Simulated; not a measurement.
**CrGe (septet): from a generated start to a stationary point**

Aim: relax a generated start of CrGe (septet) and see which bonds hold.

Program: an electronic-structure code, Gaussian basis. Level of theory: UKS PBE0/def2-TZVP. These are calculated values, not measurements.

## Step 1: Starting geometry

2 atoms, charge 0, spin multiplicity 7.

Atoms are counted from 1 here; the program's logs count them from 0.

Bond lengths: Cr1–Ge2 2.590 Å.

Coordinates:

```xyz
2
CrGe
Cr    0.0000    0.0000    0.0000
Ge    0.0000    0.0000    2.5900
```

The start is set by covalent radii. Sticks and bond lists go by distance. No spin-orbit coupling is included.  

## Step 2: The run

in.yaml

```yaml
crystal:
  periodic: [false, false, false]
  atoms:
    - {symbol: Cr, position_ang: [0.000000, 0.000000, 0.000000]}
    - {symbol: Ge, position_ang: [0.000000, 0.000000, 2.590000]}
basis:
  gaussian: {orbitals: def2-TZVP}
magnetization: {spin_polarized: true, initial_magnetization: 6}
hamiltonian: {xc: pbe0}
relax: {f_tol: 0.004, max_steps: 80}
```

The run is started by

```
$ dft run in.yaml --threads 1 --pin off --events-out ev --progress --plain --max-ram 2176MiB
```

What it wrote:

```text
Functional definition: PBE0
  name "PBE0"
  cite "Adamo & Barone, J. Chem. Phys. 110, 6158 (1999) doi:10.1063/1.478522"
  cite "Perdew, Burke & Ernzerhof, Phys. Rev. Lett. 77, 3865 (1996) doi:10.1103/PhysRevLett.77.3865"
  parent pbe
  parameter a = 0.25
  parameter kappa = 0.804
  parameter beta = 0.06672455060314922
  exchange = (1 - a)*pbe_x(kappa = kappa, mu = beta*pi^2/3) + a*exact_x
  correlation = pbe_c(beta = beta)
784 factors; integrals over basis functions are off by at most 3.4e-4 eV
mean field evaluation 1: about -84905.9802 eV, gradient 7.1e1 eV
mean field evaluation 2: about -84718.8662 eV, gradient 1.7e2 eV
mean field evaluation 4: about -84891.4322 eV, gradient 7.6e1 eV
mean field evaluation 8: about -84924.5041 eV, gradient 1.4e0 eV
mean field evaluation 16: about -84924.5716 eV, gradient 1.0e-2 eV
mean field evaluation 32: about -84924.5722 eV, gradient 1.7e-2 eV
mean field evaluation 64: about -84924.4465 eV, gradient 2.3e0 eV
mean field -84924.57219613 eV, -3120.9204642654 hartree, gradient 4.2e-7 eV, S^2 12.175059; 8 other end points of the search recorded, 0 dependent functions left out
the calculation of the forces begins
reference -84924.57222325 eV, -3120.9204652617 hartree; 31, 25 occupied and 62, 68 virtual orbitals, 784 factors
relax step   1: F+E_penalty+E_count = -84924.57219613 eV  Δ(F+E_penalty+E_count) = +0.000e0 eV  max|allowed force component| = 4.917e-2 eV/Å  Δτ_max = 0.0000 Å  (290 SCF iters, accepted)
these checks for a lower state are left out or cut short: starts, cluster_reference, orbital_swaps, neighbouring_geometries, increment
784 factors; integrals over basis functions are off by at most 3.5e-4 eV
mean field -84924.57242810 eV, -3120.9204727898 hartree, gradient 4.2e-7 eV, S^2 12.174889; 0 other end points of the search recorded, 0 dependent functions left out
the calculation of the forces begins
reference -84924.57245520 eV, -3120.9204737859 hartree; 31, 25 occupied and 62, 68 virtual orbitals, 784 factors
relax step   2: F+E_penalty+E_count = -84924.57242810 eV  Δ(F+E_penalty+E_count) = -2.320e-4 eV  max|allowed force component| = 1.516e-2 eV/Å  Δτ_max = 0.0036 Å  (105 SCF iters, accepted)
these checks for a lower state are left out or cut short: starts, cluster_reference, orbital_swaps, neighbouring_geometries, increment
784 factors; integrals over basis functions are off by at most 3.5e-4 eV
mean field evaluation 96: about -84924.5724 eV, gradient 6.2e-2 eV
mean field -84924.57245197 eV, -3120.9204736671 hartree, gradient 1.3e-7 eV, S^2 12.174844; 0 other end points of the search recorded, 0 dependent functions left out
the calculation of the forces begins
reference -84924.57247907 eV, -3120.9204746631 hartree; 31, 25 occupied and 62, 68 virtual orbitals, 784 factors
relax step   3: F+E_penalty+E_count = -84924.57245197 eV  Δ(F+E_penalty+E_count) = -2.387e-5 eV  max|allowed force component| = 3.063e-4 eV/Å  Δτ_max = 0.0016 Å  (113 SCF iters, accepted)
784 factors; integrals over basis functions are off by at most 3.5e-4 eV
mean field evaluation 128: about -84924.5718 eV, gradient 1.0e-3 eV
mean field evaluation 160: about -84924.5714 eV, gradient 1.4e-1 eV
mean field -84924.57245197 eV, -3120.9204736671 hartree, gradient 1.3e-7 eV, S^2 12.174844; 10 other end points of the search recorded, 0 dependent functions left out
the calculation of the forces begins
reference -84924.57247907 eV, -3120.9204746631 hartree; 31, 25 occupied and 62, 68 virtual orbitals, 784 factors
Total energy: -84924.57247907 eV, -3120.9204746631 hartree
Atom 0 at    -0.000000     0.000000     0.005200 Å, force    -0.000000     0.000000    -0.000306 eV/Å
Atom 1 at     0.000000    -0.000000     2.584800 Å, force     0.000000    -0.000000     0.000306 eV/Å
Dipole moment:     0.027330    -0.000000    -0.606617 e Å
```

Wall time 80 s (1 thread of Arm Neoverse V1, shared host); peak memory 0.28 GiB.

Energy and force along the way:

```tsv
step	energy from step 1 (eV)	largest force component (eV/Å)
1	0.0000	0.0492
2	-0.0002	0.0152
3	-0.0003	0.0003
```

The bond:

```tsv
bond	before (Å)	after (Å)	change (Å)
Cr1–Ge2	2.590	2.580	-0.010
```

Mulliken charges at the end point, from the report:

```tsv
atom	value (e)
Cr1	0.16
Ge2	-0.16
```

At the end: Bond lengths: Cr1–Ge2 2.580 Å.

## Step 3: Outcome

| quantity | value |
| --- | --- |
| steps | 3 |
| energy gained | 0.000 eV |
| shift from the start (rms) | 0.005 Å |
| total energy | -84924.5725 eV |
| dipole moment | 2.92 D |
| ⟨S²⟩ | 12.175 |

The bonds of the start are those of the end. Cr1–Ge2 went from 2.590 to 2.580 Å. The determinant is spin-contaminated (excess 0.17). 
